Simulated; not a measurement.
# CF₃NSn: one molecule under many settings

Aim: run CF₃NSn under a spread of inputs, and see what each costs and gives.

Program: an electronic-structure code, Gaussian basis. Level of theory: the settings change from run to run. These are calculated values, not measurements.

1 further run of the same task is left out (for a known fault of the program).

### 1 The geometry

The structure was relaxed beforehand with PBE0-D4 in a triple-zeta def2 set. Sn takes a core potential in def2 sets; no spin-orbit term is included.

6 atoms, charge 0, spin multiplicity 1.

Atoms are counted from 1 here; the program's logs count them from 0.

Bond lengths: N1–C2 1.151 Å, C2–Sn3 2.067 Å, Sn3–F4 1.879 Å, Sn3–F5 1.879 Å, Sn3–F6 1.879 Å. Angles: N1–C2–Sn3 179.8°, C2–Sn3–F4 111.3°, C2–Sn3–F5 111.3°, C2–Sn3–F6 111.3°, F4–Sn3–F5 107.6°, F4–Sn3–F6 107.6°, F5–Sn3–F6 107.6°.

### 2 wB97/def2-TZVP

Set apart from the defaults: charge +1, multiplicity 2, restricted open-shell orbitals.

in.yaml

```yaml
crystal:
  periodic: [false, false, false]
  atoms:
    - {symbol: N, position_ang: [1.756244, -1.638914, 1.200683]}
    - {symbol: C, position_ang: [1.003150, -0.938906, 0.684319]}
    - {symbol: Sn, position_ang: [-0.345665, 0.317542, -0.251151]}
    - {symbol: F, position_ang: [-1.763534, -0.650167, -1.014296]}
    - {symbol: F, position_ang: [0.477103, 1.298219, -1.626102]}
    - {symbol: F, position_ang: [-1.085198, 1.548326, 0.960249]}
basis:
  gaussian: {orbitals: def2-TZVP}
total_charge: 1
magnetization: {spin_polarized: false, initial_magnetization: 1}
hamiltonian: {xc: {name: wB97}}
```

The run is started by

```
$ dft run in.yaml --threads 4 --pin off --events-out ev --progress --plain --max-ram 10444MiB
```

Standard output (excerpt; [...] marks lines left out):

```text
Functional definition: wB97
  name "wB97"
  cite "Chai & Head-Gordon, J. Chem. Phys. 128, 084106 (2008) doi:10.1063/1.2834918"
  cite "Becke, J. Chem. Phys. 107, 8554 (1997) doi:10.1063/1.475007"
[...]
  # The coefficients of nought are those of the uniform gas.
[...]
      + integral(e_c_pw_opposite_spin*poly(b97_u_opposite, 1, cos1, cos2, cos3, cos4))
1191 factors; their error is unknown
327 factors; integrals over basis functions are off by at most 1.8e-5 eV
[...]
mean field -16500.91990692 eV, -606.3976218541 hartree, gradient 2.2e-6 eV, S^2 0.750000; 6 other end points of the search recorded, 0 dependent functions left out
reference -16500.91989705 eV, -606.3976214914 hartree; 31, 30 occupied and 174, 175 virtual orbitals, 1191 factors
Total energy: -16500.91989705 eV, -606.3976214914 hartree
```

Wall time 6.8 min (4 threads of Arm Neoverse V1, shared host); peak memory 0.85 GiB.

### 3 CAM-B3LYP/def2-TZVP

Set apart from the defaults: D4 dispersion.

Changes to in.yaml since step 2:

```diff
@@ -11,4 +11,3 @@
   gaussian: {orbitals: def2-TZVP}
-total_charge: 1
-magnetization: {spin_polarized: false, initial_magnetization: 1}
-hamiltonian: {xc: {name: wB97}}
+hamiltonian: {xc: {name: CAM-B3LYP}, dispersion: d4}
+output: {forces: true}
```

Launched as before.

Standard output (excerpt; [...] marks lines left out):

```text
Functional definition: CAM-B3LYP
  name "CAM-B3LYP"
  cite "Yanai, Tew & Handy, Chem. Phys. Lett. 393, 51 (2004) doi:10.1016/j.cplett.2004.06.011"
  cite "Iikura, Tsuneda, Yanai & Hirao, J. Chem. Phys. 115, 3540 (2001) doi:10.1063/1.1383587"
  cite "Becke, Phys. Rev. A 38, 3098 (1988) doi:10.1103/PhysRevA.38.3098"
  cite "Lee, Yang & Parr, Phys. Rev. B 37, 785 (1988) doi:10.1103/PhysRevB.37.785"
  cite "Vosko, Wilk & Nusair, Can. J. Phys. 58, 1200 (1980) doi:10.1139/p80-159"
[...]
  # Exact exchange under (alpha + beta erf(omega r))/r, Becke's under what is left of 1/r.
[...]
1235 factors; their error is unknown
246 factors; integrals over basis functions are off by at most 6.2e-6 eV
[...]
mean field -16511.99689014 eV, -606.8046934793 hartree, gradient 4.5e-5 eV, S^2 0.000000; 0 other end points of the search recorded, 0 dependent functions left out
[...]
reference -16511.99701465 eV, -606.8046980548 hartree; 31, 31 occupied and 174, 174 virtual orbitals, 1235 factors
Total energy: -16512.11843807 eV, -606.8091602832 hartree
Atom 0 at     1.756244    -1.638914     1.200683 Å, force    -0.454825     0.421847    -0.307910 eV/Å
Atom 1 at     1.003150    -0.938906     0.684319 Å, force     0.420503    -0.389604     0.282132 eV/Å
Atom 2 at    -0.345665     0.317542    -0.251151 Å, force     0.030245    -0.028409     0.022684 eV/Å
Atom 3 at    -1.763534    -0.650167    -1.014296 Å, force     0.004876     0.003750     0.002970 eV/Å
Atom 4 at     0.477103     1.298219    -1.626102 Å, force    -0.003283    -0.003101     0.004992 eV/Å
Atom 5 at    -1.085198     1.548326     0.960249 Å, force     0.002485    -0.004483    -0.004867 eV/Å
Dipole moment:    -0.056181     0.051762    -0.037155 e Å
```

Run time: 3.6 s. Hardware: 4 threads of Arm Neoverse V1, shared host; peak memory 0.56 GiB.

Largest force 0.693 eV/Å, dipole 0.41 D.

### 4 PBE/def2-SVP

This run has atoms shaken by 0.08 Å, the search for lower states set to off.

in.yaml

```yaml
crystal:
  periodic: [false, false, false]
  atoms:
    - {symbol: N, position_ang: [1.802478, -1.687359, 1.304584]}
    - {symbol: C, position_ang: [0.867211, -0.843704, 0.630993]}
    - {symbol: Sn, position_ang: [-0.369519, 0.212626, -0.157925]}
    - {symbol: F, position_ang: [-1.961744, -0.782950, -0.961348]}
    - {symbol: F, position_ang: [0.506143, 1.342248, -1.547806]}
    - {symbol: F, position_ang: [-1.046043, 1.629816, 0.860950]}
basis:
  gaussian: {orbitals: def2-SVP}
hamiltonian: {xc: {name: PBE}}
scf: {lower_state_search: off}
output: {forces: true}
```

Same command.

Standard output (excerpt; [...] marks lines left out):

```text
Functional definition: PBE
  name "PBE"
  cite "Perdew, Burke & Ernzerhof, Phys. Rev. Lett. 77, 3865 (1996) doi:10.1103/PhysRevLett.77.3865"
  parent pbe
[...]
1065 factors; their error is unknown
[...]
mean field -16487.29869897 eV, -605.8970516947 hartree, gradient 2.3e-6 eV, S^2 0.000000; 0 other end points of the search recorded, 0 dependent functions left out
[...]
reference -16487.29873636 eV, -605.8970530687 hartree; 31, 31 occupied and 65, 65 virtual orbitals, 1065 factors
Total energy: -16487.29873636 eV, -605.8970530687 hartree
Atom 0 at     1.802478    -1.687359     1.304584 Å, force    -8.621422     7.799020    -6.243270 eV/Å
Atom 1 at     0.867211    -0.843704     0.630993 Å, force    14.211160   -12.808284     9.940725 eV/Å
Atom 2 at    -0.369519     0.212626    -0.157925 Å, force    -5.867332     3.773926    -6.268874 eV/Å
Atom 3 at    -1.961744    -0.782950    -0.961348 Å, force     1.615708     0.980287     0.811858 eV/Å
Atom 4 at     0.506143     1.342248    -1.547806 Å, force    -0.531127    -0.869075     0.624818 eV/Å
Atom 5 at    -1.046043     1.629816     0.860950 Å, force    -0.806988     1.124126     1.134743 eV/Å
Dipole moment:     0.135205    -0.248447     0.227768 e Å
Checks for a lower state left out: stability, starts, cluster_reference, orbital_swaps, neighbouring_geometries, increment
```

It took 0.6 s on 4 threads of Arm Neoverse V1, shared host.

Largest force 21.560 eV/Å, dipole 1.74 D.

### 5 revPBE/def2-SVP

Set apart from the defaults: charge +1, multiplicity 2, atoms shaken by 0.15 Å, D3(BJ) with three-body dispersion, relativity set to none, high accuracy, the search for lower states set to light.

in.yaml

```yaml
crystal:
  periodic: [false, false, false]
  atoms:
    - {symbol: N, position_ang: [1.741128, -1.823258, 0.957369]}
    - {symbol: C, position_ang: [0.996330, -1.129024, 0.728053]}
    - {symbol: Sn, position_ang: [-0.355977, 0.296870, -0.270968]}
    - {symbol: F, position_ang: [-1.672701, -0.587958, -0.881166]}
    - {symbol: F, position_ang: [0.530189, 1.306800, -1.536730]}
    - {symbol: F, position_ang: [-1.194598, 1.613513, 0.928832]}
basis:
  gaussian: {orbitals: def2-SVP}
total_charge: 1
magnetization: {spin_polarized: true, initial_magnetization: 1}
hamiltonian: {xc: {name: revPBE}, dispersion: d3bjatm, pseudopotentials: {relativity: none}}
accuracy: high
scf: {lower_state_search: light}
output: {forces: true}
```

Same command.

Standard output (excerpt; [...] marks lines left out):

```text
Functional definition: revPBE
  name "revPBE"
  cite "Zhang & Yang, Phys. Rev. Lett. 80, 890 (1998) doi:10.1103/PhysRevLett.80.890"
  cite "Perdew, Burke & Ernzerhof, Phys. Rev. Lett. 77, 3865 (1996) doi:10.1103/PhysRevLett.77.3865"
[...]
2104 factors; integrals over basis functions are off by at most 2.9e-9 eV
[...]
mean field -16484.32489996 eV, -605.7877665969 hartree, gradient 2.9e-8 eV, S^2 0.753561; 10 other end points of the search recorded, 0 dependent functions left out
[...]
reference -16484.32490485 eV, -605.7877667766 hartree; 31, 30 occupied and 65, 66 virtual orbitals, 2104 factors
Total energy: -16484.58784620 eV, -605.7974296930 hartree
Atom 0 at     1.741128    -1.823258     0.957369 Å, force    16.093240   -15.124024     5.159110 eV/Å
Atom 1 at     0.996330    -1.129024     0.728053 Å, force   -16.166314    15.465605    -5.276820 eV/Å
Atom 2 at    -0.355977     0.296870    -0.270968 Å, force     6.200566     3.433230     4.950444 eV/Å
Atom 3 at    -1.672701    -0.587958    -0.881166 Å, force    -7.711904    -5.406426    -3.591825 eV/Å
Atom 4 at     0.530189     1.306800    -1.536730 Å, force     1.535016     1.404626    -1.747394 eV/Å
Atom 5 at    -1.194598     1.613513     0.928832 Å, force     0.049396     0.226989     0.506486 eV/Å
Dipole moment:     0.484816    -0.465606     0.371933 e Å
```

It took 15 s on 4 threads of Arm Neoverse V1, shared host.

Largest force 22.987 eV/Å, ⟨S²⟩ 0.754.

### 6 r2SCAN/def2-TZVP

Set apart from the defaults: high accuracy.

in.yaml

```yaml
crystal:
  periodic: [false, false, false]
  atoms:
    - {symbol: N, position_ang: [1.756244, -1.638914, 1.200683]}
    - {symbol: C, position_ang: [1.003150, -0.938906, 0.684319]}
    - {symbol: Sn, position_ang: [-0.345665, 0.317542, -0.251151]}
    - {symbol: F, position_ang: [-1.763534, -0.650167, -1.014296]}
    - {symbol: F, position_ang: [0.477103, 1.298219, -1.626102]}
    - {symbol: F, position_ang: [-1.085198, 1.548326, 0.960249]}
basis:
  gaussian: {orbitals: def2-TZVP}
hamiltonian: {xc: {name: r2SCAN}}
accuracy: high
```

Same command.

Standard output:

```text
Functional definition: r2SCAN
  name "r2SCAN"
  cite "Furness, Kaplan, Ning, Perdew & Sun, J. Phys. Chem. Lett. 11, 8208 (2020) doi:10.1021/acs.jpclett.0c02405"
  cite "Furness, Kaplan, Ning, Perdew & Sun, J. Phys. Chem. Lett. 11, 9248 (2020) doi:10.1021/acs.jpclett.0c03077"
  parent r2scan
  parameter k0 = 0.174
  parameter k1 = 0.065
  parameter a1 = 4.9479
  exchange = r2scan_x(k0 = k0, k1 = k1, a1 = a1)
  correlation = r2scan_c
3472 factors; integrals over basis functions are off by at most 1.2e-8 eV
mean field evaluation 1: about -16502.2977 eV, gradient 8.0e1 eV
mean field evaluation 2: about -16455.8925 eV, gradient 1.8e2 eV
mean field evaluation 4: about -16512.3710 eV, gradient 1.6e1 eV
mean field evaluation 8: about -16512.8546 eV, gradient 4.2e-1 eV
mean field evaluation 16: about -16512.8563 eV, gradient 5.5e-5 eV
mean field -16512.85627718 eV, -606.8362753704 hartree, gradient 7.6e-8 eV, S^2 0.000000; 0 other end points of the search recorded, 0 dependent functions left out
reference -16512.85627854 eV, -606.8362754205 hartree; 31, 31 occupied and 174, 174 virtual orbitals, 3472 factors
Total energy: -16512.85627854 eV, -606.8362754205 hartree
```

Wall time 12 s (4 threads of Arm Neoverse V1, shared host); peak memory 0.97 GiB.

### 7 PBE-QIDH/def2-mTZVP

Changes to in.yaml since step 6:

```diff
@@ -10,4 +10,4 @@
 basis:
-  gaussian: {orbitals: def2-TZVP}
-hamiltonian: {xc: {name: r2SCAN}}
-accuracy: high
+  gaussian: {orbitals: def2-mTZVP}
+hamiltonian: {xc: {name: PBE-QIDH}}
+output: {forces: true}
```

Launched as before.

Standard output (excerpt; [...] marks lines left out):

```text
Functional definition: PBE-QIDH
  name "PBE-QIDH"
  cite "Brémond, Sancho-García, Pérez-Jiménez & Adamo, J. Chem. Phys. 141, 031101 (2014) doi:10.1063/1.4890314"
  cite "Perdew, Burke & Ernzerhof, Phys. Rev. Lett. 77, 3865 (1996) doi:10.1103/PhysRevLett.77.3865"
[...]
1198 factors; integrals over basis functions are off by at most 3.5e-4 eV
[...]
mean field -16483.06194217 eV, -605.7413537542 hartree, gradient 5.4e-6 eV, S^2 0.000000; 0 other end points of the search recorded, 0 dependent functions left out
9 core orbitals not correlated: weight in the atoms' cores, before any rotation towards them, 1.000 or more for the frozen orbitals, at most 0.000 for the correlated occupied ones
reference -16483.06195229 eV, -605.7413541261 hartree; 22, 22 occupied and 100, 100 virtual orbitals, 1198 factors
second order -31.81173803 eV of doubles, -0.00000000 eV of singles
[...]
Total energy: -16493.66586497 eV, -606.1310407294 hartree
Atom 0 at     1.756244    -1.638914     1.200683 Å, force     0.471352    -0.439135     0.327414 eV/Å
Atom 1 at     1.003150    -0.938906     0.684319 Å, force    -0.531068     0.495025    -0.371036 eV/Å
Atom 2 at    -0.345665     0.317542    -0.251151 Å, force     0.122786    -0.114708     0.087258 eV/Å
Atom 3 at    -1.763534    -0.650167    -1.014296 Å, force    -0.103102    -0.097047    -0.052542 eV/Å
Atom 4 at     0.477103     1.298219    -1.626102 Å, force     0.085912     0.067611    -0.104424 eV/Å
Atom 5 at    -1.085198     1.548326     0.960249 Å, force    -0.045880     0.088255     0.113330 eV/Å
Dipole moment:    -0.033107     0.030295    -0.021292 e Å
```

Wall time 6 s (4 threads of Arm Neoverse V1, shared host); peak memory 0.49 GiB.

Largest force 0.815 eV/Å, dipole 0.24 D.

### 8 rPW86-PBE/def2-TZVPD

Options: atoms shaken by 0.08 Å, D3(BJ) with three-body dispersion.

in.yaml

```yaml
crystal:
  periodic: [false, false, false]
  atoms:
    - {symbol: N, position_ang: [1.790262, -1.567357, 1.116213]}
    - {symbol: C, position_ang: [1.026265, -0.961377, 0.711683]}
    - {symbol: Sn, position_ang: [-0.404299, 0.318207, -0.315643]}
    - {symbol: F, position_ang: [-1.693368, -0.617133, -1.068675]}
    - {symbol: F, position_ang: [0.430302, 1.365087, -1.651754]}
    - {symbol: F, position_ang: [-1.228880, 1.577861, 0.944275]}
basis:
  gaussian: {orbitals: def2-TZVPD}
hamiltonian: {xc: {name: rPW86-PBE}, dispersion: d3bjatm}
output: {forces: true}
```

The command is unchanged.

Standard output (excerpt; [...] marks lines left out):

```text
Functional definition: rPW86-PBE
  name "rPW86-PBE"
  cite "Murray, Lee & Langreth, J. Chem. Theory Comput. 5, 2754 (2009) doi:10.1021/ct900365q"
  cite "Perdew, Burke & Ernzerhof, Phys. Rev. Lett. 77, 3865 (1996) doi:10.1103/PhysRevLett.77.3865"
  parent pbe
[...]
1348 factors; their error is unknown
[...]
mean field -16538.17205109 eV, -607.7666129017 hartree, gradient 8.5e-6 eV, S^2 0.000000; 0 other end points of the search recorded, 0 dependent functions left out
[...]
reference -16538.17220609 eV, -607.7666185979 hartree; 31, 31 occupied and 219, 219 virtual orbitals, 1348 factors
Total energy: -16538.28636419 eV, -607.7708138309 hartree
Atom 0 at     1.790262    -1.567357     1.116213 Å, force    12.417782    -9.923574     6.694210 eV/Å
Atom 1 at     1.026265    -0.961377     0.711683 Å, force   -13.031690    10.546117    -7.222652 eV/Å
Atom 2 at    -0.404299     0.318207    -0.315643 Å, force     3.993496     2.483618     3.960289 eV/Å
Atom 3 at    -1.693368    -0.617133    -1.068675 Å, force    -4.095197    -2.982807    -2.403651 eV/Å
Atom 4 at     0.430302     1.365087    -1.651754 Å, force     0.384397     0.394703    -0.557197 eV/Å
Atom 5 at    -1.228880     1.577861     0.944275 Å, force     0.331212    -0.518057    -0.471000 eV/Å
Dipole moment:    -0.186786    -0.021997    -0.160916 e Å
```

Wall time 7.5 s (4 threads of Arm Neoverse V1, shared host).

Largest force 18.254 eV/Å, dipole 1.19 D.

### 9 RPA/ANO-RCC-VTZP

Options: correlated electrons set to all, the search for lower states set to off.

in.yaml

```yaml
crystal:
  periodic: [false, false, false]
  atoms:
    - {symbol: N, position_ang: [1.756244, -1.638914, 1.200683]}
    - {symbol: C, position_ang: [1.003150, -0.938906, 0.684319]}
    - {symbol: Sn, position_ang: [-0.345665, 0.317542, -0.251151]}
    - {symbol: F, position_ang: [-1.763534, -0.650167, -1.014296]}
    - {symbol: F, position_ang: [0.477103, 1.298219, -1.626102]}
    - {symbol: F, position_ang: [-1.085198, 1.548326, 0.960249]}
basis:
  gaussian: {orbitals: ANO-RCC-VTZP}
hamiltonian: {xc: {name: HF}}
correlation: {method: rpa, electrons: all}
scf: {lower_state_search: off}
```

The command is unchanged.

Standard output:

```text
Functional definition: HF
  name "HF"
  cite "Fock, Z. Phys. 61, 126 (1930) doi:10.1007/BF01340294"
  parent pbe
  exchange = exact_x
  correlation = 0
these checks for a lower state are left out or cut short: stability, starts, cluster_reference, orbital_swaps, neighbouring_geometries, increment
1477 factors; integrals over basis functions are off by at most 8.0e-4 eV
mean field evaluation 1: about -178634.4631 eV, gradient 5.7e1 eV
mean field evaluation 2: about -178634.7133 eV, gradient 5.8e1 eV
mean field evaluation 4: about -178640.5479 eV, gradient 4.5e0 eV
mean field evaluation 8: about -178640.6515 eV, gradient 8.3e-1 eV
mean field evaluation 16: about -178640.6533 eV, gradient 7.9e-6 eV
mean field -178640.65326078 eV, -6564.9229203499 hartree, gradient 7.9e-6 eV, S^2 0.000000; 0 other end points of the search recorded, 0 dependent functions left out
reference -178640.65326078 eV, -6564.9229203499 hartree; 45, 45 occupied and 173, 173 virtual orbitals, 1477 factors
Total energy: -178696.97107694 eV, -6566.9925619201 hartree
Relativity: scalar
Checks for a lower state left out: stability, starts, cluster_reference, orbital_swaps, neighbouring_geometries, increment
```

It took 12 s on 4 threads of Arm Neoverse V1, shared host; peak memory 0.69 GiB.

### 10 The runs in one table

| level | charge | multiplicity | geometry | functions | energy (eV) | time |
| --- | --- | --- | --- | --- | --- | --- |
| wB97/def2-TZVP | 1 | 2 | relaxed | 205 | -16500.920 | 6.8 min |
| CAM-B3LYP/def2-TZVP | 0 | 1 | relaxed | 205 | -16512.118 | 3.6 s |
| PBE/def2-SVP | 0 | 1 | shaken | 96 | -16487.299 | 0.6 s |
| revPBE/def2-SVP | 1 | 2 | shaken | 96 | -16484.588 | 15 s |
| r2SCAN/def2-TZVP | 0 | 1 | relaxed | 205 | -16512.856 | 12 s |
| PBE-QIDH/def2-mTZVP | 0 | 1 | relaxed | 131 | -16493.666 | 6 s |
| rPW86-PBE/def2-TZVPD | 0 | 1 | shaken | 250 | -16538.286 | 7.5 s |
| RPA/ANO-RCC-VTZP | 0 | 1 | relaxed | 218 | -178696.971 | 12 s |

### 11 What came out

```
                                         quantity                    value
                                             runs                        8
                                         quickest      PBE/def2-SVP, 0.6 s
                                          slowest  wB97/def2-TZVP, 6.8 min
spread of total energies, same state and geometry              162203.3 eV
                  dipole, same state and geometry           0.24 to 0.41 D
```

What this shows: Run time spans a factor of 675, from PBE/def2-SVP to wB97/def2-TZVP. The jobs differ in tasks and options as well as level. Total energies at one charge and spin differ by 162203 eV between levels, so only differences within one level mean anything. Some of these runs are scalar-relativistic and others not, which shifts the totals of all-electron atoms past neon by eV; core potentials, where a basis has them, take the core out of the total altogether. At the PBE0-D4/def2-TZVP geometry and in the same state, runs without warnings or point charges leave forces up to 0.82 eV/Å (PBE-QIDH/def2-mTZVP), against 21.6 eV/Å where the atoms were moved.
